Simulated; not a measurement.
# C₂H₂AlNO: a spread of methods and bases, part 2 of 2

Gaussian basis; the settings change from run to run. Earlier steps stand in the parts before.

## Step 6: PBE/pcseg-2

Set apart from the defaults: D3(BJ) with three-body dispersion.

Input file in.yaml:

```yaml
crystal:
  periodic: [false, false, false]
  atoms:
    - {symbol: O, position_ang: [-0.889182, -1.513838, 1.626763]}
    - {symbol: C, position_ang: [-0.002469, -0.775300, 1.305255]}
    - {symbol: C, position_ang: [0.033953, -0.009123, 0.019942]}
    - {symbol: N, position_ang: [1.007675, 0.784665, -0.301129]}
    - {symbol: Al, position_ang: [-0.275649, 0.746478, -1.621129]}
    - {symbol: H, position_ang: [0.888310, -0.590473, 1.945264]}
    - {symbol: H, position_ang: [-0.701438, 1.289590, -3.020666]}
basis:
  gaussian: {orbitals: pcseg-2}
hamiltonian: {xc: {name: PBE}, dispersion: d3bjatm}
output: {forces: true}
```

Started as:

```console
> dft run in.yaml --threads 2 --pin off --events-out ev --progress --plain --max-ram 4352MiB
```

Output:

```text
Functional definition: PBE
  name "PBE"
  cite "Perdew, Burke & Ernzerhof, Phys. Rev. Lett. 77, 3865 (1996) doi:10.1103/PhysRevLett.77.3865"
  parent pbe
  parameter kappa = 0.804
  parameter beta = 0.06672455060314922
  exchange = pbe_x(kappa = kappa, mu = beta*pi^2/3)
  correlation = pbe_c(beta = beta)
990 factors; their error is unknown
mean field evaluation 1: about -12217.3547 eV, gradient 7.5e1 eV
mean field evaluation 2: about -12092.6068 eV, gradient 1.9e2 eV
mean field evaluation 4: about -12228.7577 eV, gradient 2.8e1 eV
mean field evaluation 8: about -12230.4183 eV, gradient 1.7e-1 eV
mean field evaluation 16: about -12230.3635 eV, gradient 8.1e-4 eV
mean field -12230.36348273 eV, -449.4575679524 hartree, gradient 4.5e-5 eV, S^2 0.000000; 0 other end points of the search recorded, 0 dependent functions left out
the calculation of the forces begins
reference -12230.36353609 eV, -449.4575699130 hartree; 21, 21 occupied and 161, 161 virtual orbitals, 990 factors
Total energy: -12230.49864610 eV, -449.4625351146 hartree
Atom 0 at    -0.889182    -1.513838     1.626763 Å, force    -0.885942    -0.761822     0.362799 eV/Å
Atom 1 at    -0.002469    -0.775300     1.305255 Å, force     0.524746     0.470900    -0.249281 eV/Å
Atom 2 at     0.033953    -0.009123     0.019942 Å, force    -0.288347    -0.323883     0.248161 eV/Å
Atom 3 at     1.007675     0.784665    -0.301129 Å, force     0.716057     0.438824     0.014431 eV/Å
Atom 4 at    -0.275649     0.746478    -1.621129 Å, force    -0.324594     0.035311    -0.411444 eV/Å
Atom 5 at     0.888310    -0.590473     1.945264 Å, force     0.251204     0.074252     0.142673 eV/Å
Atom 6 at    -0.701438     1.289590    -3.020666 Å, force     0.006876     0.066418    -0.107338 eV/Å
Dipole moment:    -0.064494     0.297787    -0.585289 e Å
```

Run time: 2.5 s. Hardware: 2 threads of Arm Neoverse V2, shared host.

Largest force 1.223 eV/Å, dipole 3.17 D.

## Step 7: PBE0-DH/aug-cc-pVTZ

Edit in.yaml of step 6 so:

```diff
@@ -11,4 +11,3 @@
 basis:
-  gaussian: {orbitals: pcseg-2}
-hamiltonian: {xc: {name: PBE}, dispersion: d3bjatm}
-output: {forces: true}
+  gaussian: {orbitals: aug-cc-pVTZ}
+hamiltonian: {xc: {name: PBE0-DH}}
```

The command is unchanged.

Output:

```text
Functional definition: PBE0-DH
  name "PBE0-DH"
  cite "Brémond & Adamo, J. Chem. Phys. 135, 024106 (2011) doi:10.1063/1.3604569"
  cite "Perdew, Burke & Ernzerhof, Phys. Rev. Lett. 77, 3865 (1996) doi:10.1103/PhysRevLett.77.3865"
  parameter a = 1/2
  parameter c = 1/8
  exchange = (1 - a)*pbe_x + a*exact_x
  correlation = (1 - c)*pbe_c + c*(mp2_os + mp2_ss)
1665 factors; integrals over basis functions are off by at most 9.2e-4 eV
mean field evaluation 1: about -12219.4407 eV, gradient 5.5e1 eV
mean field evaluation 2: about -12219.5811 eV, gradient 5.5e1 eV
mean field evaluation 4: about -12226.1759 eV, gradient 1.1e1 eV
mean field evaluation 8: about -12226.4413 eV, gradient 9.0e-1 eV
mean field evaluation 16: about -12226.4433 eV, gradient 7.6e-4 eV
mean field -12226.44332830 eV, -449.3135049339 hartree, gradient 2.9e-6 eV, S^2 0.000000; 0 other end points of the search recorded, 0 dependent functions left out
9 core orbitals not correlated: weight in the atoms' cores, before any rotation towards them, 1.000 or more for the frozen orbitals, at most 0.000 for the correlated occupied ones
reference -12226.44335700 eV, -449.3135059889 hartree; 12, 12 occupied and 259, 259 virtual orbitals, 1665 factors
second order -27.42698697 eV of doubles, -0.00000000 eV of singles
Total energy: -12229.87173037 eV, -449.4394963865 hartree
```

Wall time 14 s (2 threads of Arm Neoverse V2, shared host); peak memory 0.93 GiB.

## Step 8: SVWN5/aug-pcseg-2

Options: charge -1, multiplicity 2.

Edit in.yaml of step 7 so:

```diff
@@ -11,3 +11,6 @@
 basis:
-  gaussian: {orbitals: aug-cc-pVTZ}
-hamiltonian: {xc: {name: PBE0-DH}}
+  gaussian: {orbitals: aug-pcseg-2}
+total_charge: -1
+magnetization: {spin_polarized: true, initial_magnetization: 1}
+hamiltonian: {xc: {name: SVWN5}}
+output: {forces: true}
```

Launched as before.

Output:

```text
Functional definition: SVWN5
  name "SVWN5"
  cite "Dirac, Proc. Camb. Phil. Soc. 26, 376 (1930) doi:10.1017/S0305004100016108"
  cite "Slater, Phys. Rev. 81, 385 (1951) doi:10.1103/PhysRev.81.385"
  cite "Vosko, Wilk & Nusair, Can. J. Phys. 58, 1200 (1980) doi:10.1139/p80-159"
  exchange = slater_x
  correlation = vwn5_c
1213 factors; their error is unknown
mean field evaluation 1: about -12155.2819 eV, gradient 4.8e1 eV
mean field evaluation 2: about -11870.6152 eV, gradient 1.6e2 eV
mean field evaluation 4: about -12159.4729 eV, gradient 3.2e1 eV
mean field evaluation 8: about -12167.4402 eV, gradient 2.3e0 eV
mean field evaluation 16: about -12167.4213 eV, gradient 1.4e-1 eV
mean field evaluation 32: about -12167.4215 eV, gradient 2.4e-5 eV
mean field evaluation 64: about -12167.3957 eV, gradient 1.3e0 eV
mean field evaluation 96: about -12166.6285 eV, gradient 3.2e0 eV
mean field -12167.42150085 eV, -447.1444927816 hartree, gradient 6.9e-6 eV, S^2 0.751196; 10 other end points of the search recorded, 0 dependent functions left out
the calculation of the forces begins
reference -12167.42157132 eV, -447.1444953713 hartree; 22, 21 occupied and 258, 259 virtual orbitals, 1213 factors
Total energy: -12167.42157132 eV, -447.1444953713 hartree
Atom 0 at    -0.889182    -1.513838     1.626763 Å, force    -2.192040    -2.031253     1.149260 eV/Å
Atom 1 at    -0.002469    -0.775300     1.305255 Å, force     1.151811     2.260110    -2.666616 eV/Å
Atom 2 at     0.033953    -0.009123     0.019942 Å, force     0.112173    -1.605507     2.896861 eV/Å
Atom 3 at     1.007675     0.784665    -0.301129 Å, force     0.319308     0.780326    -1.005810 eV/Å
Atom 4 at    -0.275649     0.746478    -1.621129 Å, force     0.140055     0.249854    -0.281319 eV/Å
Atom 5 at     0.888310    -0.590473     1.945264 Å, force     0.458592     0.189484     0.167468 eV/Å
Atom 6 at    -0.701438     1.289590    -3.020666 Å, force     0.010102     0.156986    -0.259844 eV/Å
Dipole moment:     0.022203     0.028819    -0.026521 e Å
```

It took 29 s on 2 threads of Arm Neoverse V2, shared host; peak memory 1.1 GiB.

Largest force 3.680 eV/Å, ⟨S²⟩ 0.751.

## Step 9: RPA/cc-pVDZ

This run has correlated electrons set to all.

Edit in.yaml of step 8 so:

```diff
@@ -11,6 +11,4 @@
 basis:
-  gaussian: {orbitals: aug-pcseg-2}
-total_charge: -1
-magnetization: {spin_polarized: true, initial_magnetization: 1}
-hamiltonian: {xc: {name: SVWN5}}
-output: {forces: true}
+  gaussian: {orbitals: cc-pVDZ}
+hamiltonian: {xc: {name: HF}}
+correlation: {method: rpa, electrons: all}
```

Launched as before.

Output:

```text
Functional definition: HF
  name "HF"
  cite "Fock, Z. Phys. 61, 126 (1930) doi:10.1007/BF01340294"
  parent pbe
  exchange = exact_x
  correlation = 0
795 factors; integrals over basis functions are off by at most 9.7e-4 eV
mean field evaluation 1: about -12187.7046 eV, gradient 4.1e1 eV
mean field evaluation 2: about -12187.8993 eV, gradient 4.1e1 eV
mean field evaluation 4: about -12192.1657 eV, gradient 4.2e0 eV
mean field evaluation 8: about -12192.2614 eV, gradient 5.1e-1 eV
mean field evaluation 16: about -12192.2638 eV, gradient 2.1e-6 eV
mean field -12192.26381356 eV, -448.0574309350 hartree, gradient 2.1e-6 eV, S^2 0.000000; 1 other end points of the search recorded, 0 dependent functions left out
reference -12192.26381356 eV, -448.0574309350 hartree; 21, 21 occupied and 63, 63 virtual orbitals, 795 factors
Total energy: -12211.72397623 eV, -448.7725787227 hartree
```

It took 1.1 s on 2 threads of Arm Neoverse V2, shared host.

## Step 10: MP2/def2-SVPD

Set apart from the defaults: coordinates scaled by 1.12.

Input file in.yaml:

```yaml
crystal:
  periodic: [false, false, false]
  atoms:
    - {symbol: O, position_ang: [-0.995884, -1.695498, 1.821975]}
    - {symbol: C, position_ang: [-0.002765, -0.868336, 1.461886]}
    - {symbol: C, position_ang: [0.038027, -0.010218, 0.022335]}
    - {symbol: N, position_ang: [1.128596, 0.878825, -0.337265]}
    - {symbol: Al, position_ang: [-0.308726, 0.836056, -1.815665]}
    - {symbol: H, position_ang: [0.994907, -0.661330, 2.178696]}
    - {symbol: H, position_ang: [-0.785611, 1.444341, -3.383146]}
basis:
  gaussian: {orbitals: def2-SVPD}
hamiltonian: {xc: {name: HF}}
correlation: {method: mp2}
output: {forces: true}
```

The command is unchanged.

Output:

```text
Functional definition: HF
  name "HF"
  cite "Fock, Z. Phys. 61, 126 (1930) doi:10.1007/BF01340294"
  parent pbe
  exchange = exact_x
  correlation = 0
1196 factors; integrals over basis functions are off by at most 9.9e-4 eV
mean field evaluation 1: about -12175.9729 eV, gradient 4.8e1 eV
mean field evaluation 2: about -12176.2876 eV, gradient 4.8e1 eV
mean field evaluation 4: about -12182.2067 eV, gradient 5.0e0 eV
mean field evaluation 8: about -12182.3789 eV, gradient 7.7e-1 eV
mean field evaluation 16: about -12182.3861 eV, gradient 2.7e-6 eV
mean field -12182.38610732 eV, -447.6944319262 hartree, gradient 2.6e-6 eV, S^2 0.000000; 0 other end points of the search recorded, 0 dependent functions left out; unrestricted orbitals would lower it
9 core orbitals not correlated: weight in the atoms' cores, before any rotation towards them, 1.000 or more for the frozen orbitals, at most 0.000 for the correlated occupied ones
reference -12182.38610732 eV, -447.6944319262 hartree; 12, 12 occupied and 102, 102 virtual orbitals, 1196 factors
second order -19.58123655 eV of doubles, -0.00000000 eV of singles
the calculation of the forces begins
Total energy: -12201.96734387 eV, -448.4140290967 hartree
Atom 0 at    -0.995884    -1.695498     1.821975 Å, force     5.451655     4.609198    -2.095240 eV/Å
Atom 1 at    -0.002765    -0.868336     1.461886 Å, force    -2.568400    -2.165949     0.977468 eV/Å
Atom 2 at     0.038027    -0.010218     0.022335 Å, force     2.387315     1.870953    -0.657538 eV/Å
Atom 3 at     1.128596     0.878825    -0.337265 Å, force    -4.486430    -2.851540     0.085458 eV/Å
Atom 4 at    -0.308726     0.836056    -1.815665 Å, force     1.200275    -0.139723     1.537363 eV/Å
Atom 5 at     0.994907    -0.661330     2.178696 Å, force    -2.474818    -0.552007    -1.711138 eV/Å
Atom 6 at    -0.785611     1.444341    -3.383146 Å, force     0.490403    -0.770930     1.863626 eV/Å
Dipole moment:    -0.145743     0.339808    -0.745841 e Å
```

It took 3.5 s on 2 threads of Arm Neoverse V2, shared host; peak memory 0.42 GiB.

Largest force 7.440 eV/Å, dipole 4.00 D.

## Step 11: All runs side by side

| level | charge | multiplicity | geometry | functions | energy (eV) | time |
| --- | --- | --- | --- | --- | --- | --- |
| wB97X/cc-pVDZ | 0 | 1 | relaxed | 84 | -12236.243 | 2.1 s |
| MP2/aug-cc-pVTZ | 0 | 1 | shaken | 280 | -12210.036 | 37 s |
| B2GP-PLYP/pcseg-2 | 0 | 1 | shaken | 182 | -12221.525 | 51 s |
| r2SCAN50/aug-pcseg-2 | 0 | 1 | relaxed | 280 | -12234.309 | 16 s |
| PBE/pcseg-2 | 0 | 1 | relaxed | 182 | -12230.499 | 2.5 s |
| PBE0-DH/aug-cc-pVTZ | 0 | 1 | relaxed | 280 | -12229.872 | 14 s |
| SVWN5/aug-pcseg-2 | -1 | 2 | relaxed | 280 | -12167.422 | 29 s |
| RPA/cc-pVDZ | 0 | 1 | relaxed | 84 | -12211.724 | 1.1 s |
| MP2/def2-SVPD | 0 | 1 | scaled | 123 | -12201.967 | 3.5 s |

## Step 12: Outcome

This closing draws on all 2 parts.

```
                                         quantity                    value
                                             runs                        9
                                         quickest       RPA/cc-pVDZ, 1.1 s
                                          slowest  B2GP-PLYP/pcseg-2, 51 s
spread of total energies, same state and geometry                  24.5 eV
                  dipole, same state and geometry           3.17 to 3.79 D
```

B2GP-PLYP/pcseg-2 took 48 times as long as RPA/cc-pVDZ. The jobs differ in tasks and options as well as level. The totals spread over 25 eV; they can't be compared across methods or bases. At the PBE0-D4/def2-TZVP geometry and in the same state, runs without warnings or point charges leave forces up to 1.32 eV/Å (r2SCAN50/aug-pcseg-2), against 51.1 eV/Å where the atoms were moved.
